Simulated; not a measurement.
# LiCl (Fm-3m): comparison of functionals at one structure from a Python script

How far apart do the functionals lie for LiCl (Fm-3m) at one structure? The task is a comparison of functionals at one structure, for LiCl (Fm-3m).

The COD entry's cell or inner coordinates are ideal or old and differ from later refinements, so a difference from it is no clean test against experiment.

Computed with an electronic-structure code through its Python package. The levels of theory stand in the script.

### 1 The system

The structure is cubic, space group Fm-3m (No. 225). The conventional cell has a = 5.130 Å, b = 5.130 Å, c = 5.130 Å, α = 90.00°, β = 90.00°, γ = 90.00°. Li (site symmetry m-3m) is surrounded by 6 Cl at 2.56 Å. Cl (site symmetry m-3m) has 6 Li at 2.56 Å as nearest neighbours.

The script holds or builds the structure itself.

### 2 Script

xc_licl.py reads:

```python
# -*- coding: utf-8 -*-
"""Functional comparison for LiCl (totals differ with the potentials too)."""

import dft as az
import pandas as pd

xtal = (
    az.Lattice.of((0.0, 2.56477, 2.56477), (2.56477, 0.0, 2.56477), (2.56477, 2.56477, 0.0))
    .atom("Li", (0.0, 0.0, 0.0))
    .atom("Cl", (0.5, 0.5, 0.5))
)

job = xtal.calculation().occupations("fixed").pseudopotentials("paw").kpoints(6).forces().stress()

rows = []
for value in ["blyp", "rpbe", "r2scan", "lda"]:
    r = job.functional(value).run(threads=1, backend="cpu").report
    rows.append((value, r["free_energy_ev"] / len(r["lattice"]["sites"]), r["n_iterations"], sum(r["stress_gpa"][i][i] for i in range(3)) / 3, max(abs(f) for row in r["forces_ev_ang"] for f in row), r["n_kpoints"]))

table = pd.DataFrame(rows, columns=["functional", "F/atom (eV)", "iterations", "P (GPa)", "max component (eV/A)", "k-points"])
print(table.round(5).to_string(index=False))
```

### 3 What the engine is handed

The engine receives this input (first run):

```yaml
crystal:
  lattice:
    - [0.0, 2.56477, 2.56477]
    - [2.56477, 0.0, 2.56477]
    - [2.56477, 2.56477, 0.0]
  atoms:
    - { symbol: Li, position: [0.0, 0.0, 0.0] }
    - { symbol: Cl, position: [0.5, 0.5, 0.5] }
kpoints:
  mp_grid:
    grid: [6, 6, 6]
hamiltonian:
  xc: blyp
  pseudopotentials:
    kind: paw
scf:
  occupations:
    method: fixed
output:
  forces: true
  stress: true
```

### 4 Running it

On the command line:

```sh
> python xc_licl.py
```

Output:

```text
DeckWarning: basis.ecutwfc = 420 eV, auto-derived from the records' recommended cutoffs: set by Li (normal level)
DeckWarning: basis.ecutwfc = 500 eV, auto-derived from the records' recommended cutoffs: set by Li (their level for a meta-GGA)
functional  F/atom (eV)  iterations  P (GPa)  max component (eV/A)  k-points
      blyp   -646.67895           6  1.93403                   0.0        16
      rpbe   -646.12898           6  2.41034                   0.0        16
    r2scan   -646.39634           6 -0.33729                   0.0        16
       lda   -624.72070           6 -3.23328                   0.0        16
```

(Warnings from the package without file and line.)

Wall time 3.8 s (1 thread of Arm Neoverse V1, shared host); peak memory 0.46 GiB.

### 5 What changed from run to run

The engine's inputs for the other runs:

Run 2, against run 1:

```diff
@@ -13 +13 @@
-  xc: blyp
+  xc: rpbe
```

Run 3, against run 1:

```diff
@@ -13 +13 @@
-  xc: blyp
+  xc: r2scan
```

Run 4, against run 1:

```diff
@@ -13 +13 @@
-  xc: blyp
+  xc: lda
```

Lines on the test bed's own set-up are left out of the output.

A comment line of the script is reworded here; the code is as run.

### 6 The runs side by side

From the records of these 4 runs:

| run | functional | energy (eV/atom) | pressure (GPa) | gap on the mesh (eV) | SCF cycles | CPU time (s) |
| --- | --- | --- | --- | --- | --- | --- |
| 1 | blyp | -646.6789 | 1.93 | 6.47 | 6 | 0.54 |
| 2 | rpbe | -646.1290 | 2.41 | 6.58 | 6 | 0.46 |
| 3 | r2scan | -646.3963 | -0.34 | 7.23 | 6 | 1.4 |
| 4 | lda | -624.7207 | -3.23 | 5.99 | 6 | 0.4 |

Totals hang on method, basis and potentials, so only like runs compare.

### 7 What came out

```
             quantity                           value
        runs compared                               4
pressure at this cell    -3.2 (lda) to 2.4 GPa (rpbe)
      gap on the mesh  5.99 (lda) to 7.23 eV (r2scan)
```

From lowest to highest: LDA (-3.2 GPa), r2SCAN (-0.3 GPa), BLYP (1.9 GPa) and RPBE (2.4 GPa). At a fixed cell a lower pressure usually means a smaller equilibrium volume, so LDA prefers the smallest cell and RPBE the largest. Gaps by band count in the reports: BLYP 6.47 eV, RPBE 6.58 eV, r2SCAN 7.23 eV and LDA 5.99 eV. Reading the output:
- Forces vanish by symmetry here and test nothing.
- Of the deposited cell: the entry's cell lengths or inner coordinates differ somewhat from later room-temperature determinations.
- Pressure is positive in compression.
- Total energies of different functionals can't be compared; pressures, moments and gaps at this one structure can.
